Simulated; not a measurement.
# C6H10F2Ge: single points with varied inputs, part 2 of 2

Gaussian basis; the settings change from run to run. Earlier steps stand in the parts before.

## 5. RPBE/def2-SVPD

Set apart from the defaults: coordinates scaled by 1.25, density fitting with cc-pVTZ-jkfit, high accuracy.

in.yaml

```yaml
crystal:
  periodic: [false, false, false]
  atoms:
    - {symbol: C, position_ang: [3.197653, -2.061023, -0.935609]}
    - {symbol: C, position_ang: [2.267054, -1.197828, 0.131958]}
    - {symbol: C, position_ang: [2.066242, 0.653371, 0.122712]}
    - {symbol: Ge, position_ang: [0.040857, 1.319162, -1.050918]}
    - {symbol: F, position_ang: [0.487066, 1.324934, -3.175242]}
    - {symbol: F, position_ang: [-0.336905, 3.409993, -0.606510]}
    - {symbol: C, position_ang: [-2.045367, 0.109629, -0.723060]}
    - {symbol: C, position_ang: [-2.318782, -0.297908, 1.073068]}
    - {symbol: C, position_ang: [-3.254294, 0.585717, 2.119360]}
    - {symbol: H, position_ang: [3.919013, -1.447518, -1.907179]}
    - {symbol: H, position_ang: [3.269210, -3.411570, -0.872557]}
    - {symbol: H, position_ang: [1.563306, -1.871645, 1.080875]}
    - {symbol: H, position_ang: [3.092312, 1.273788, -0.530437]}
    - {symbol: H, position_ang: [1.986560, 1.167433, 1.385244]}
    - {symbol: H, position_ang: [-3.025323, 0.922881, -1.215625]}
    - {symbol: H, position_ang: [-1.985556, -1.011523, -1.500342]}
    - {symbol: H, position_ang: [-1.667235, -1.394896, 1.543989]}
    - {symbol: H, position_ang: [-3.926733, 1.691153, 1.711175]}
    - {symbol: H, position_ang: [-3.381452, 0.230352, 3.419597]}
basis:
  gaussian: {orbitals: def2-SVPD, fitting: {mean_field: cc-pVTZ-jkfit}}
hamiltonian: {xc: {name: RPBE}}
accuracy: high
```

Command:

```
> dft run in.yaml --threads 4 --pin off --events-out ev --progress --plain --max-ram 46080MiB --backend cuda --devices 0, --max-vram 37GiB
```

The log of the run:

```text
Functional definition: RPBE
  name "RPBE"
  cite "Hammer, Hansen & Nørskov, Phys. Rev. B 59, 7413 (1999) doi:10.1103/PhysRevB.59.7413"
  cite "Perdew, Burke & Ernzerhof, Phys. Rev. Lett. 77, 3865 (1996) doi:10.1103/PhysRevLett.77.3865"
  parameter kappa = 0.804
  parameter beta = 0.06672455060314922
  exchange = rpbe_x(kappa = kappa, mu = beta*pi^2/3)
  correlation = pbe_c(beta = beta)
1139 factors; integrals over basis functions are off by at most 3.4e-1 eV
mean field evaluation 1: about -68290.4191 eV, gradient 8.0e1 eV
mean field evaluation 2: about -68063.5326 eV, gradient 3.1e2 eV
mean field evaluation 4: about -68303.0484 eV, gradient 2.7e1 eV
mean field evaluation 8: about -68304.7816 eV, gradient 1.8e0 eV
mean field evaluation 16: about -68304.7879 eV, gradient 5.7e-3 eV
mean field evaluation 32: about -68304.7879 eV, gradient 3.0e-8 eV
mean field -68304.78786228 eV, -2510.1546552907 hartree, gradient 3.1e-8 eV, S^2 0.000000; 0 other end points of the search recorded, 0 dependent functions left out
reference -68304.78786895 eV, -2510.1546555358 hartree; 48, 48 occupied and 236, 236 virtual orbitals, 1139 factors
Total energy: -68304.78786895 eV, -2510.1546555358 hartree
```

Wall time 3.1 s (1 × H100 (card shared with other runs) with 4 threads of AMD EPYC 7R13, shared host); peak host memory 0.87 GiB.

## 6. r2SCAN50/6-31G

in.yaml

```yaml
crystal:
  periodic: [false, false, false]
  atoms:
    - {symbol: C, position_ang: [2.558122, -1.648818, -0.748487]}
    - {symbol: C, position_ang: [1.813643, -0.958263, 0.105567]}
    - {symbol: C, position_ang: [1.652994, 0.522697, 0.098169]}
    - {symbol: Ge, position_ang: [0.032686, 1.055330, -0.840734]}
    - {symbol: F, position_ang: [0.389653, 1.059947, -2.540194]}
    - {symbol: F, position_ang: [-0.269524, 2.727995, -0.485208]}
    - {symbol: C, position_ang: [-1.636293, 0.087703, -0.578448]}
    - {symbol: C, position_ang: [-1.855026, -0.238326, 0.858454]}
    - {symbol: C, position_ang: [-2.603435, 0.468574, 1.695488]}
    - {symbol: H, position_ang: [3.135211, -1.158015, -1.525743]}
    - {symbol: H, position_ang: [2.615368, -2.729256, -0.698045]}
    - {symbol: H, position_ang: [1.250645, -1.497316, 0.864700]}
    - {symbol: H, position_ang: [2.473849, 1.019030, -0.424350]}
    - {symbol: H, position_ang: [1.589248, 0.933946, 1.108195]}
    - {symbol: H, position_ang: [-2.420259, 0.738305, -0.972500]}
    - {symbol: H, position_ang: [-1.588445, -0.809218, -1.200273]}
    - {symbol: H, position_ang: [-1.333788, -1.115916, 1.235191]}
    - {symbol: H, position_ang: [-3.141387, 1.352923, 1.368940]}
    - {symbol: H, position_ang: [-2.705161, 0.184281, 2.735678]}
basis:
  gaussian: {orbitals: 6-31G}
hamiltonian: {xc: {name: r2SCAN50}}
```

Command:

```
> dft run in.yaml --threads 4 --pin off --events-out ev --progress --plain --max-ram 46080MiB --backend cpu
```

The log of the run (excerpt; [...] marks lines left out):

```text
Functional definition: r2SCAN50
  name "r2SCAN50"
  cite "Bursch, Neugebauer, Ehlert & Grimme, J. Chem. Phys. 156, 134105 (2022) doi:10.1063/5.0086040"
  cite "Furness, Kaplan, Ning, Perdew & Sun, J. Phys. Chem. Lett. 11, 8208 (2020) doi:10.1021/acs.jpclett.0c02405"
  cite "Furness, Kaplan, Ning, Perdew & Sun, J. Phys. Chem. Lett. 11, 9248 (2020) doi:10.1021/acs.jpclett.0c03077"
  parent r2scan
[...]
1492 factors; integrals over basis functions are off by at most 2.3e-4 eV
[...]
mean field -68316.71770661 eV, -2510.5930689835 hartree, gradient 1.4e-5 eV, S^2 0.000000; 0 other end points of the search recorded, 0 dependent functions left out
reference -68316.71771424 eV, -2510.5930692638 hartree; 48, 48 occupied and 73, 73 virtual orbitals, 1492 factors
Total energy: -68316.71771424 eV, -2510.5930692638 hartree
```

It took 6 s on 4 threads of AMD EPYC 7R13, shared host; peak memory 0.46 GiB.

## 7. rPW86-PBE/def2-mTZVPP

Set apart from the defaults: rVV10 dispersion.

in.yaml, as its differences from that of step 6:

```diff
@@ -23,3 +23,4 @@
 basis:
-  gaussian: {orbitals: 6-31G}
-hamiltonian: {xc: {name: r2SCAN50}}
+  gaussian: {orbitals: def2-mTZVPP}
+hamiltonian: {xc: {name: rPW86-PBE}, dispersion: rvv10}
+output: {forces: true}
```

Launched as before.

The log of the run (excerpt; [...] marks lines left out):

```text
Functional definition: rPW86-PBE+rVV10
  name "rPW86-PBE+rVV10"
  cite "Murray, Lee & Langreth, J. Chem. Theory Comput. 5, 2754 (2009) doi:10.1021/ct900365q"
  cite "Perdew, Burke & Ernzerhof, Phys. Rev. Lett. 77, 3865 (1996) doi:10.1103/PhysRevLett.77.3865"
  cite "Vydrov & Van Voorhis, J. Chem. Phys. 133, 244103 (2010) doi:10.1063/1.3521275"
  cite "Sabatini, Gorni & de Gironcoli, Phys. Rev. B 87, 041108(R) (2013) doi:10.1103/PhysRevB.87.041108"
  parent "pbe"
[...]
2331 factors; their error is unknown
[...]
mean field -68378.84847628 eV, -2512.8763326550 hartree, gradient 1.5e-5 eV, S^2 0.000000; 0 other end points of the search recorded, 0 dependent functions left out
[...]
reference -68378.84860512 eV, -2512.8763373898 hartree; 48, 48 occupied and 200, 200 virtual orbitals, 2331 factors
Total energy: -68378.84860512 eV, -2512.8763373898 hartree
[...]
Atom 9 at     3.135211    -1.158015    -1.525743 Å, force     0.112024     0.066126    -0.139940 eV/Å
Atom 10 at     2.615368    -2.729256    -0.698045 Å, force     0.030995    -0.185477    -0.011875 eV/Å
Atom 11 at     1.250645    -1.497316     0.864700 Å, force    -0.115053    -0.089507     0.155701 eV/Å
Atom 12 at     2.473849     1.019030    -0.424350 Å, force     0.155322     0.099466    -0.090442 eV/Å
Atom 13 at     1.589248     0.933946     1.108195 Å, force    -0.003999     0.087488     0.184352 eV/Å
Atom 14 at    -2.420259     0.738305    -0.972500 Å, force    -0.148671     0.115992    -0.082244 eV/Å
Atom 15 at    -1.588445    -0.809218    -1.200273 Å, force     0.001699    -0.160660    -0.125832 eV/Å
Atom 16 at    -1.333788    -1.115916     1.235191 Å, force     0.108254    -0.176187     0.057036 eV/Å
Atom 17 at    -3.141387     1.352923     1.368940 Å, force    -0.102788     0.155854    -0.036353 eV/Å
Atom 18 at    -2.705161     0.184281     2.735678 Å, force    -0.035986    -0.027352     0.182818 eV/Å
Dipole moment:    -0.015789    -0.477827     0.382519 e Å
```

It took 12 s on 4 threads of AMD EPYC 7R13, shared host; peak memory 0.6 GiB.

Largest force 1.164 eV/Å, dipole 2.94 D.

## 8. B3LYP/def2-TZVPP

in.yaml, as its differences from that of step 7:

```diff
@@ -23,4 +23,3 @@
 basis:
-  gaussian: {orbitals: def2-mTZVPP}
-hamiltonian: {xc: {name: rPW86-PBE}, dispersion: rvv10}
-output: {forces: true}
+  gaussian: {orbitals: def2-TZVPP}
+hamiltonian: {xc: {name: B3LYP}}
```

Command:

```
> dft run in.yaml --threads 4 --pin off --events-out ev --progress --plain --max-ram 46080MiB --backend cuda --devices 0, --max-vram 37GiB
```

The log of the run (excerpt; [...] marks lines left out):

```text
Functional definition: B3LYP
  name "B3LYP"
  cite "Stephens, Devlin, Chabalowski & Frisch, J. Phys. Chem. 98, 11623 (1994) doi:10.1021/j100096a001"
  cite "Becke, Phys. Rev. A 38, 3098 (1988) doi:10.1103/PhysRevA.38.3098"
  cite "Lee, Yang & Parr, Phys. Rev. B 37, 785 (1988) doi:10.1103/PhysRevB.37.785"
  cite "Vosko, Wilk & Nusair, Can. J. Phys. 58, 1200 (1980) doi:10.1139/p80-159"
[...]
2371 factors; their error is unknown
[...]
mean field -68345.09209432 eV, -2511.6358084990 hartree, gradient 4.0e-5 eV, S^2 0.000000; 0 other end points of the search recorded, 0 dependent functions left out
reference -68345.09243736 eV, -2511.6358211054 hartree; 48, 48 occupied and 388, 388 virtual orbitals, 2371 factors
Total energy: -68345.09243736 eV, -2511.6358211054 hartree
```

Wall time 2.6 s (1 × H100 (card shared with other runs) with 4 threads of AMD EPYC 7R13, shared host); peak host memory 0.96 GiB.

## 9. PBE/def2-SVP

This run has a grid of angular degree 47, D3(BJ) with three-body dispersion, relativity set to scalar.

in.yaml, as its differences from that of step 8:

```diff
@@ -23,3 +23,3 @@
 basis:
-  gaussian: {orbitals: def2-TZVPP}
-hamiltonian: {xc: {name: B3LYP}}
+  gaussian: {orbitals: def2-SVP, final_grid: {core_spheres: 20, valence_spheres: 16, degree: 47}}
+hamiltonian: {xc: {name: PBE}, dispersion: d3bjatm, pseudopotentials: {relativity: scalar}}
```

Command:

```
> dft run in.yaml --threads 4 --pin off --events-out ev --progress --plain --max-ram 46080MiB --backend cpu
```

The log of the run:

```text
Functional definition: PBE
  name "PBE"
  cite "Perdew, Burke & Ernzerhof, Phys. Rev. Lett. 77, 3865 (1996) doi:10.1103/PhysRevLett.77.3865"
  parent pbe
  parameter kappa = 0.804
  parameter beta = 0.06672455060314922
  exchange = pbe_x(kappa = kappa, mu = beta*pi^2/3)
  correlation = pbe_c(beta = beta)
2175 factors; their error is unknown
mean field evaluation 1: about -68752.0399 eV, gradient 9.3e1 eV
mean field evaluation 2: about -68725.1966 eV, gradient 1.4e2 eV
mean field evaluation 4: about -68772.5106 eV, gradient 9.9e0 eV
mean field evaluation 8: about -68772.7022 eV, gradient 6.2e-2 eV
mean field evaluation 16: about -68772.5684 eV, gradient 3.6e-4 eV
mean field -68772.56838916 eV, -2527.3452725805 hartree, gradient 7.5e-5 eV, S^2 0.000000; 0 other end points of the search recorded, 0 dependent functions left out
reference -68772.56843453 eV, -2527.3452742478 hartree; 48, 48 occupied and 146, 146 virtual orbitals, 2175 factors
Total energy: -68773.04676404 eV, -2527.3628525332 hartree
Relativity: scalar
```

Run time: 4.3 s. Hardware: 4 threads of AMD EPYC 7R13, shared host; peak memory 0.4 GiB.

## 10. r2SCANh/STO-3G

Set apart from the defaults: multiplicity 3, restricted open-shell orbitals.

in.yaml, as its differences from that of step 9:

```diff
@@ -23,3 +23,4 @@
 basis:
-  gaussian: {orbitals: def2-SVP, final_grid: {core_spheres: 20, valence_spheres: 16, degree: 47}}
-hamiltonian: {xc: {name: PBE}, dispersion: d3bjatm, pseudopotentials: {relativity: scalar}}
+  gaussian: {orbitals: STO-3G}
+magnetization: {spin_polarized: false, initial_magnetization: 2}
+hamiltonian: {xc: {name: r2SCANh}}
```

Launched as before.

The log of the run (excerpt; [...] marks lines left out):

```text
Functional definition: r2SCANh
  name "r2SCANh"
  cite "Bursch, Neugebauer, Ehlert & Grimme, J. Chem. Phys. 156, 134105 (2022) doi:10.1063/5.0086040"
  cite "Furness, Kaplan, Ning, Perdew & Sun, J. Phys. Chem. Lett. 11, 8208 (2020) doi:10.1021/acs.jpclett.0c02405"
  cite "Furness, Kaplan, Ning, Perdew & Sun, J. Phys. Chem. Lett. 11, 9248 (2020) doi:10.1021/acs.jpclett.0c03077"
  parent r2scan
[...]
889 factors; integrals over basis functions are off by at most 4.0e-5 eV
[...]
mean field -67521.89762144 eV, -2481.3839696018 hartree, gradient 1.8e-5 eV, S^2 2.000000; 0 other end points of the search recorded, 0 dependent functions left out
reference -67521.89762948 eV, -2481.3839698973 hartree; 49, 47 occupied and 19, 21 virtual orbitals, 889 factors
Total energy: -67521.89762948 eV, -2481.3839698973 hartree
```

Run time: 14 s. Hardware: 4 threads of AMD EPYC 7R13, shared host; peak memory 0.48 GiB.

## 11. The runs in one table

| level | charge | multiplicity | geometry | functions | energy (eV) | time |
| --- | --- | --- | --- | --- | --- | --- |
| wB97/6-31G* | 0 | 1 | relaxed, point charge | 175 | -68332.954 | 7 s |
| SVWN5/cc-pVTZ-DK | 0 | 1 | scaled | 423 | -68759.306 | 3.4 s |
| PBE-QIDH/def2-TZVP | -1 | 2 | relaxed | 356 | -68311.105 | 14 s |
| RPBE/def2-SVPD | 0 | 1 | scaled | 284 | -68304.788 | 3.1 s |
| r2SCAN50/6-31G | 0 | 1 | relaxed | 121 | -68316.718 | 6 s |
| rPW86-PBE/def2-mTZVPP | 0 | 1 | relaxed | 248 | -68378.849 | 12 s |
| B3LYP/def2-TZVPP | 0 | 1 | relaxed | 436 | -68345.092 | 2.6 s |
| PBE/def2-SVP | 0 | 1 | relaxed | 194 | -68773.047 | 4.3 s |
| r2SCANh/STO-3G | 0 | 3 | relaxed | 68 | -67521.898 | 14 s |

## 12. Outcome

The summary covers parts 1 to 2.

| quantity | value |
| --- | --- |
| runs | 9 |
| quickest | B3LYP/def2-TZVPP, 2.6 s |
| slowest | PBE-QIDH/def2-TZVP, 14 s |
| spread of total energies, same state and geometry | 456.3 eV |

In words: Run time spans a factor of 5, from B3LYP/def2-TZVPP to PBE-QIDH/def2-TZVP. The jobs differ in tasks and options as well as level. The totals spread over 456 eV; they can't be compared across methods or bases. Some of these runs are scalar-relativistic and others not, which shifts the totals of all-electron atoms past neon by several eV an atom and more; core potentials, where a basis has them, take the core out of the total altogether. At the PBE0-D4/def2-TZVP geometry and in the same state, the sound runs without point charges leave forces up to 1.16 eV/Å (rPW86-PBE/def2-mTZVPP), against 2.2 eV/Å where the atoms were moved.
